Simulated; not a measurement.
# KNaICl: a line through an energy map

One line of a two-coordinate grid on KNaICl (P4/mmm, No. 123; 4 atoms in the cell): c/a of the conventional cell is varied, at volume per atom = 25.48 Å³.

Program: an electronic-structure code. Level of theory: DFT LDA, scalar-relativistic, plane waves, PAW. These are calculated values, not measurements.

16 further runs of the same task are left out: 16 set aside as unsound or not needed.

**1. The system as given**

The structure is tetragonal, space group P4/mmm (No. 123). The conventional cell has a = 4.320 Å, b = 4.320 Å, c = 6.499 Å, α = 90.00°, β = 90.00°, γ = 90.00°. Around K (site symmetry 4/mmm) lie 4 Cl at 3.06 Å and 2 I at 3.25 Å. Na (site symmetry 4/mmm) has 4 I at 3.06 Å and 2 Cl at 3.25 Å as nearest neighbours. Around I (site symmetry 4/mmm) lie 4 Na at 3.06 Å and 2 K at 3.25 Å. Cl (site symmetry 4/mmm) has 4 K at 3.06 Å and 2 Na at 3.25 Å as nearest neighbours.

Structure file:

```cif
data_structure
_symmetry_space_group_name_H-M 'P4/mmm'
_symmetry_Int_Tables_number 123
_cell_length_a 4.3204
_cell_length_b 4.3204
_cell_length_c 6.4994
_cell_angle_alpha 90.000
_cell_angle_beta 90.000
_cell_angle_gamma 90.000
_cell_volume 121.32
loop_
_atom_site_label
_atom_site_type_symbol
_atom_site_symmetry_multiplicity
_atom_site_Wyckoff_symbol
_atom_site_fract_x
_atom_site_fract_y
_atom_site_fract_z
_atom_site_occupancy
K1 K 1 d 0.50000 0.50000 0.50000 1
Na1 Na 1 a 0.00000 0.00000 0.00000 1
I1 I 1 c 0.50000 0.50000 0.00000 1
Cl1 Cl 1 b 0.00000 0.00000 0.50000 1
```

It goes back to an entry of the Materials Project, which need not be the stable form.

It is the result of an earlier relaxation at this level (volume 30.33 Å³/atom; gap on the mesh: 4.00 eV).

**2. What is varied**

The energy is mapped over volume and the cell's shape.

- volume per atom: 7 values from 25.48 to 35.18 Å³
- c/a of the conventional cell: 7 values from 1.388 to 1.630

Nothing else is relaxed (symmetry fixes all fractional coordinates). Energies count from the relaxed crystal. Points are written as (first, second).

**3. Point (25.48 Å³, 1.388)**

The input, input.yaml:

```yaml
crystal:
  lattice:
    - [4.1869511232, 0.0, 0.0]
    - [0.0, 4.1869511232, 0.0]
    - [0.0, 0.0, 5.8131629394]
  atoms:
    - { symbol: K, position: [0.5, 0.5, 0.5] }
    - { symbol: Na, position: [0.0, 0.0, 0.0] }
    - { symbol: I, position: [0.5, 0.5, 0.0] }
    - { symbol: Cl, position: [0.0, 0.0, 0.5] }
basis:
  ecutwfc: 520.0
kpoints:
  mp_grid: { grid: [6, 6, 4] }
hamiltonian:
  xc: lda
  pseudopotentials: { kind: paw }
scf:
  occupations: { method: gaussian, width: 0.05 }
output:
  forces: true
  stress: true
  eigenvalues: true
```

Run with:

```console
> dft run input.yaml --threads 1 --pin off --max-ram 2048MiB --backend cpu --events-out ev --progress --plain --runs-dir out
```

Log, shortened:

```text
Warning: RAYON_NUM_THREADS=1 ignored (pool sized by the plan → 1); use --threads N
[...]
Pseudopotentials: kind: paw
Pseudopotential: K, paw, valence charge 9, recommended cutoff 420 eV (normal), K.paw
Pseudopotential: Na, paw, valence charge 9, recommended cutoff 420 eV (normal), Na.paw
Pseudopotential: I, paw, valence charge 17, recommended cutoff 420 eV (normal), I.paw
Pseudopotential: Cl, paw, valence charge 7, recommended cutoff 420 eV (normal), Cl.paw
Functional definition: SPW92
[...]
Crystal: 4 atoms, lattice volume = 101.908 Å³
Basis set: ecut = 520 eV, 2749 PW (Γ)
Bands: 26, of which v1, the nominal top of the filled ones, is band 21 counted from 1 (20 counted from 0)
Symmetry: 16 space group operations
Space group: P4/mmm (ITA 123), of the structure as read, at distance tolerance 4.7e-5 Å
k-points: 30 of 144
[...]
SCF iter   1: F=—  HF=-11368.746794 eV  |F-HF|=—  |Δ(HF+E_count)|=         —  Δρ=7.04e-3  dr2=3.79e-2  ethr=1.77e-3  ⟨swp⟩=8.3  Hψ=4290  notcnv=0
[...]
SCF iter   6: F=-11368.730433 eV  HF=-11368.730433 eV  |F-HF|=1.83e-9  |Δ(HF+E_count)|=   4.76e-7  Δρ=5.94e-6  dr2=3.48e-8  ethr=2.38e-10  ⟨swp⟩=7.9  Hψ=3649  notcnv=0
[...]
SCF converged after 6 iterations
Free energy (F): -11368.730433 eV
[...]
E sigma→0 (E₀):  -11368.730433 eV
Fermi energy:    6.410721 eV
[...]
--- Forces (eV/Å), atoms counted from 1 ---
  atom   1  K      0.00000000    -0.00000000     0.00000000
  atom   2  Na    -0.00000000     0.00000000     0.00000000
  atom   3  I      0.00000000     0.00000000     0.00000000
  atom   4  Cl     0.00000000     0.00000000     0.00000000
[...]
--- Stress (GPa, compression-positive) ---
        3.431753       0.000000       0.000000
        0.000000       3.431753       0.000000
        0.000000       0.000000      10.585435
  P = ⅓ Tr σ = 5.8163 GPa (58.163 kbar)
--- Band table (eV; the first three rows and the last of 30) ---
  k-point 0: bands = ["-45.2583", "-38.8100", "-38.8029", "-38.7844", "-38.7790", "-38.7790", "-23.0407", "-17.7889", "-17.7889", "-17.7529", "-8.8286", "-7.1453", "-7.0596", "-6.7696", "-6.7696", "2.2093", "3.1652", "3.1652", "4.0717", "4.0717", "4.2546", "8.5668", "9.2637", "10.9895", "11.5748"]
[...]
```

It took 11 s on 1 thread of Arm Neoverse N1, shared host; peak memory 0.39 GiB.

On the map this point reads 95 meV/atom.

**4. Grid point (25.48 Å³, 1.426)**

input.yaml, as its differences from that of step 3:

```diff
@@ -2,5 +2,5 @@
   lattice:
-    - [4.1869511232, 0.0, 0.0]
-    - [0.0, 4.1869511232, 0.0]
-    - [0.0, 0.0, 5.8131629394]
+    - [4.1498231042, 0.0, 0.0]
+    - [0.0, 4.1498231042, 0.0]
+    - [0.0, 0.0, 5.9176477465]
   atoms:
```

Run with:

```console
> dft run input.yaml --threads 1 --pin off --max-ram 2048MiB --backend cpu --events-out ev --progress --plain --runs-dir out
```

Log, shortened:

```text
Warning: RAYON_NUM_THREADS=1 ignored (pool sized by the plan → 1); use --threads N
[...]
Pseudopotentials: kind: paw
Pseudopotential: K, paw, valence charge 9, recommended cutoff 420 eV (normal), K.paw
Pseudopotential: Na, paw, valence charge 9, recommended cutoff 420 eV (normal), Na.paw
Pseudopotential: I, paw, valence charge 17, recommended cutoff 420 eV (normal), I.paw
Pseudopotential: Cl, paw, valence charge 7, recommended cutoff 420 eV (normal), Cl.paw
Functional definition: SPW92
[...]
Crystal: 4 atoms, lattice volume = 101.908 Å³
Basis set: ecut = 520 eV, 2743 PW (Γ)
Bands: 26, of which v1, the nominal top of the filled ones, is band 21 counted from 1 (20 counted from 0)
Symmetry: 16 space group operations
Space group: P4/mmm (ITA 123), of the structure as read, at distance tolerance 4.7e-5 Å
k-points: 30 of 144
[...]
SCF iter   1: F=—  HF=-11368.810476 eV  |F-HF|=—  |Δ(HF+E_count)|=         —  Δρ=7.03e-3  dr2=3.70e-2  ethr=1.77e-3  ⟨swp⟩=8.0  Hψ=4205  notcnv=0
[...]
SCF iter   6: F=-11368.794027 eV  HF=-11368.794027 eV  |F-HF|=5.84e-9  |Δ(HF+E_count)|=   7.07e-7  Δρ=6.30e-6  dr2=3.61e-8  ethr=2.38e-10  ⟨swp⟩=7.9  Hψ=3680  notcnv=0
[...]
SCF converged after 6 iterations
Free energy (F): -11368.794027 eV
[...]
E sigma→0 (E₀):  -11368.794027 eV
Fermi energy:    6.390354 eV
[...]
--- Forces (eV/Å), atoms counted from 1 ---
  atom   1  K      0.00000000    -0.00000000    -0.00000000
  atom   2  Na    -0.00000000     0.00000000     0.00000000
  atom   3  I      0.00000000    -0.00000000    -0.00000000
  atom   4  Cl     0.00000000     0.00000000     0.00000000
[...]
--- Stress (GPa, compression-positive) ---
        4.226859       0.000000      -0.000000
        0.000000       4.226859       0.000000
       -0.000000       0.000000       8.340503
  P = ⅓ Tr σ = 5.5981 GPa (55.981 kbar)
--- Band table (eV; the first three rows and the last of 30) ---
[... band rows left out ...]
[...]
```

Wall time 11 s (1 thread of Arm Neoverse N1, shared host); peak memory 0.39 GiB.

That is 79 meV/atom from the zero.

**5. Grid point (25.48 Å³, 1.465)**

input.yaml, as its differences from that of step 4:

```diff
@@ -2,5 +2,5 @@
   lattice:
-    - [4.1498231042, 0.0, 0.0]
-    - [0.0, 4.1498231042, 0.0]
-    - [0.0, 0.0, 5.9176477465]
+    - [4.1129478124, 0.0, 0.0]
+    - [0.0, 4.1129478124, 0.0]
+    - [0.0, 0.0, 6.0242346608]
   atoms:
```

Run with:

```console
> dft run input.yaml --threads 1 --pin off --max-ram 2048MiB --backend cpu --events-out ev --progress --plain --runs-dir out
```

Log, shortened:

```text
Warning: RAYON_NUM_THREADS=1 ignored (pool sized by the plan → 1); use --threads N
[...]
Pseudopotentials: kind: paw
Pseudopotential: K, paw, valence charge 9, recommended cutoff 420 eV (normal), K.paw
Pseudopotential: Na, paw, valence charge 9, recommended cutoff 420 eV (normal), Na.paw
Pseudopotential: I, paw, valence charge 17, recommended cutoff 420 eV (normal), I.paw
Pseudopotential: Cl, paw, valence charge 7, recommended cutoff 420 eV (normal), Cl.paw
Functional definition: SPW92
[...]
Crystal: 4 atoms, lattice volume = 101.908 Å³
Basis set: ecut = 520 eV, 2775 PW (Γ)
Bands: 26, of which v1, the nominal top of the filled ones, is band 21 counted from 1 (20 counted from 0)
Symmetry: 16 space group operations
Space group: P4/mmm (ITA 123), of the structure as read, at distance tolerance 4.7e-5 Å
k-points: 30 of 144
[...]
SCF iter   1: F=—  HF=-11368.840440 eV  |F-HF|=—  |Δ(HF+E_count)|=         —  Δρ=7.04e-3  dr2=3.63e-2  ethr=1.77e-3  ⟨swp⟩=7.8  Hψ=4232  notcnv=0
[...]
SCF iter   6: F=-11368.824586 eV  HF=-11368.824586 eV  |F-HF|=2.03e-9  |Δ(HF+E_count)|=   7.52e-7  Δρ=6.21e-6  dr2=3.58e-8  ethr=2.38e-10  ⟨swp⟩=7.9  Hψ=3883  notcnv=0
[...]
SCF converged after 6 iterations
Free energy (F): -11368.824586 eV
[...]
E sigma→0 (E₀):  -11368.824586 eV
Fermi energy:    6.383277 eV
[...]
--- Forces (eV/Å), atoms counted from 1 ---
  atom   1  K      0.00000000    -0.00000000    -0.00000000
  atom   2  Na    -0.00000000     0.00000000     0.00000000
  atom   3  I      0.00000000    -0.00000000    -0.00000000
  atom   4  Cl     0.00000000     0.00000000     0.00000000
[...]
--- Stress (GPa, compression-positive) ---
        5.102993       0.000000      -0.000000
        0.000000       5.102993       0.000000
       -0.000000       0.000000       6.408096
  P = ⅓ Tr σ = 5.5380 GPa (55.380 kbar)
--- Band table (eV; the first three rows and the last of 30) ---
[... band rows left out ...]
[...]
```

Run time: 11 s. Hardware: 1 thread of Arm Neoverse N1, shared host; peak memory 0.4 GiB.

Energy on the map's scale: 72 meV/atom.

**6. The run at (25.48 Å³, 1.504)**

input.yaml, as its differences from that of step 5:

```diff
@@ -2,5 +2,5 @@
   lattice:
-    - [4.1129478124, 0.0, 0.0]
-    - [0.0, 4.1129478124, 0.0]
-    - [0.0, 0.0, 6.0242346608]
+    - [4.0764995534, 0.0, 0.0]
+    - [0.0, 4.0764995534, 0.0]
+    - [0.0, 0.0, 6.1324424359]
   atoms:
```

Run with:

```console
> dft run input.yaml --threads 1 --pin off --max-ram 2048MiB --backend cpu --events-out ev --progress --plain --runs-dir out
```

Log, shortened:

```text
Warning: RAYON_NUM_THREADS=1 ignored (pool sized by the plan → 1); use --threads N
[...]
Pseudopotentials: kind: paw
Pseudopotential: K, paw, valence charge 9, recommended cutoff 420 eV (normal), K.paw
Pseudopotential: Na, paw, valence charge 9, recommended cutoff 420 eV (normal), Na.paw
Pseudopotential: I, paw, valence charge 17, recommended cutoff 420 eV (normal), I.paw
Pseudopotential: Cl, paw, valence charge 7, recommended cutoff 420 eV (normal), Cl.paw
Functional definition: SPW92
[...]
Crystal: 4 atoms, lattice volume = 101.908 Å³
Basis set: ecut = 520 eV, 2783 PW (Γ)
Bands: 26, of which v1, the nominal top of the filled ones, is band 21 counted from 1 (20 counted from 0)
Symmetry: 16 space group operations
Space group: P4/mmm (ITA 123), of the structure as read, at distance tolerance 4.7e-5 Å
k-points: 30 of 144
[...]
SCF iter   1: F=—  HF=-11368.839814 eV  |F-HF|=—  |Δ(HF+E_count)|=         —  Δρ=7.05e-3  dr2=3.56e-2  ethr=1.77e-3  ⟨swp⟩=8.0  Hψ=4226  notcnv=0
[...]
SCF iter   6: F=-11368.824463 eV  HF=-11368.824463 eV  |F-HF|=1.46e-9  |Δ(HF+E_count)|=   8.29e-7  Δρ=6.41e-6  dr2=3.72e-8  ethr=2.38e-10  ⟨swp⟩=8.1  Hψ=3883  notcnv=0
[...]
SCF converged after 6 iterations
Free energy (F): -11368.824463 eV
[...]
E sigma→0 (E₀):  -11368.824463 eV
Fermi energy:    6.411944 eV
[...]
--- Forces (eV/Å), atoms counted from 1 ---
  atom   1  K      0.00000000     0.00000000     0.00000000
  atom   2  Na    -0.00000000    -0.00000000     0.00000000
  atom   3  I      0.00000000     0.00000000     0.00000000
  atom   4  Cl    -0.00000000     0.00000000     0.00000000
[...]
--- Stress (GPa, compression-positive) ---
        6.061090       0.000000       0.000000
        0.000000       6.061090       0.000000
        0.000000       0.000000       4.763825
  P = ⅓ Tr σ = 5.6287 GPa (56.287 kbar)
--- Band table (eV; the first three rows and the last of 30) ---
[... band rows left out ...]
[...]
```

Wall time 11 s (1 thread of Arm Neoverse N1, shared host); peak memory 0.39 GiB.

That is 72 meV/atom from the zero.

**7. Point (25.48 Å³, 1.630)**

input.yaml, as its differences from that of step 6:

```diff
@@ -2,5 +2,5 @@
   lattice:
-    - [4.0764995534, 0.0, 0.0]
-    - [0.0, 4.0764995534, 0.0]
-    - [0.0, 0.0, 6.1324424359]
+    - [3.9690122521, 0.0, 0.0]
+    - [0.0, 3.9690122521, 0.0]
+    - [0.0, 0.0, 6.4690930697]
   atoms:
```

Run with:

```console
> dft run input.yaml --threads 1 --pin off --max-ram 2048MiB --backend cpu --events-out ev --progress --plain --runs-dir out
```

Log, shortened:

```text
Warning: RAYON_NUM_THREADS=1 ignored (pool sized by the plan → 1); use --threads N
[...]
Pseudopotentials: kind: paw
Pseudopotential: K, paw, valence charge 9, recommended cutoff 420 eV (normal), K.paw
Pseudopotential: Na, paw, valence charge 9, recommended cutoff 420 eV (normal), Na.paw
Pseudopotential: I, paw, valence charge 17, recommended cutoff 420 eV (normal), I.paw
Pseudopotential: Cl, paw, valence charge 7, recommended cutoff 420 eV (normal), Cl.paw
Functional definition: SPW92
[...]
Crystal: 4 atoms, lattice volume = 101.908 Å³
Basis set: ecut = 520 eV, 2737 PW (Γ)
Bands: 26, of which v1, the nominal top of the filled ones, is band 21 counted from 1 (20 counted from 0)
Symmetry: 16 space group operations
Space group: P4/mmm (ITA 123), of the structure as read, at distance tolerance 4.7e-5 Å
k-points: 30 of 144
[...]
SCF iter   1: F=—  HF=-11368.673763 eV  |F-HF|=—  |Δ(HF+E_count)|=         —  Δρ=7.02e-3  dr2=3.37e-2  ethr=1.77e-3  ⟨swp⟩=8.2  Hψ=4240  notcnv=0
[...]
SCF iter   6: F=-11368.659000 eV  HF=-11368.659000 eV  |F-HF|=2.48e-9  |Δ(HF+E_count)|=   8.87e-7  Δρ=5.86e-6  dr2=3.10e-8  ethr=2.38e-10  ⟨swp⟩=7.6  Hψ=3654  notcnv=0
[...]
SCF converged after 6 iterations
Free energy (F): -11368.659000 eV
[...]
E sigma→0 (E₀):  -11368.659000 eV
Fermi energy:    6.469327 eV
[...]
--- Forces (eV/Å), atoms counted from 1 ---
  atom   1  K      0.00000000     0.00000000     0.00000000
  atom   2  Na    -0.00000000    -0.00000000     0.00000000
  atom   3  I      0.00000000     0.00000000     0.00000000
  atom   4  Cl    -0.00000000     0.00000000     0.00000000
[...]
--- Stress (GPa, compression-positive) ---
        9.495316       0.000000       0.000000
        0.000000       9.495316       0.000000
        0.000000       0.000000       1.226521
  P = ⅓ Tr σ = 6.7391 GPa (67.391 kbar)
--- Band table (eV; the first three rows and the last of 30) ---
[... band rows left out ...]
[...]
```

Wall time 11 s (1 thread of Arm Neoverse N1, shared host); peak memory 0.39 GiB.

That is 113 meV/atom from the zero.

**8. The line in numbers**

```
c/a of the conventional cell  step  energy (meV/atom)  slope (meV/atom per unit)  pressure (GPa)  band gap on the k-mesh (eV)
                       1.388     3                 95                       −546            5.82                         4.31
                       1.426     4                 79                       −306            5.60                         4.45
                       1.465     5                 72                        −94            5.54                         4.54
                       1.504     6                 72                         91            5.63                         4.54
                       1.545     –                 79                        257            5.86                         4.53
                       1.587     –                 93                        404            6.24                         4.51
                       1.630     7                113                        538            6.74                         4.48
```

Energies count from the relaxed crystal. Rows without a step come from runs not printed here or follow by symmetry. Slopes come from the forces (and the stress, where the cell changes), not from differences of energies.

In words: The lowest point of the line is at 1.465, 72 meV/atom from the zero. Energies and slopes round the minimum, fitted together, put the minimum at 1.4842, with a curvature of about 4700 meV/atom per (unit)². The highest point computed, at 1.630, lies 41 meV/atom above the lowest. This is one cut through a surface in two coordinates; the map's lowest point lies off it. These runs have no spin-orbit coupling; with I it would split and shift bands.

These are semilocal Kohn-Sham gaps, which aren't the measured quantity. Such gaps usually fall short of the measured ones; spin-orbit coupling, left out here, narrows gaps with I, so the two errors partly cancel.
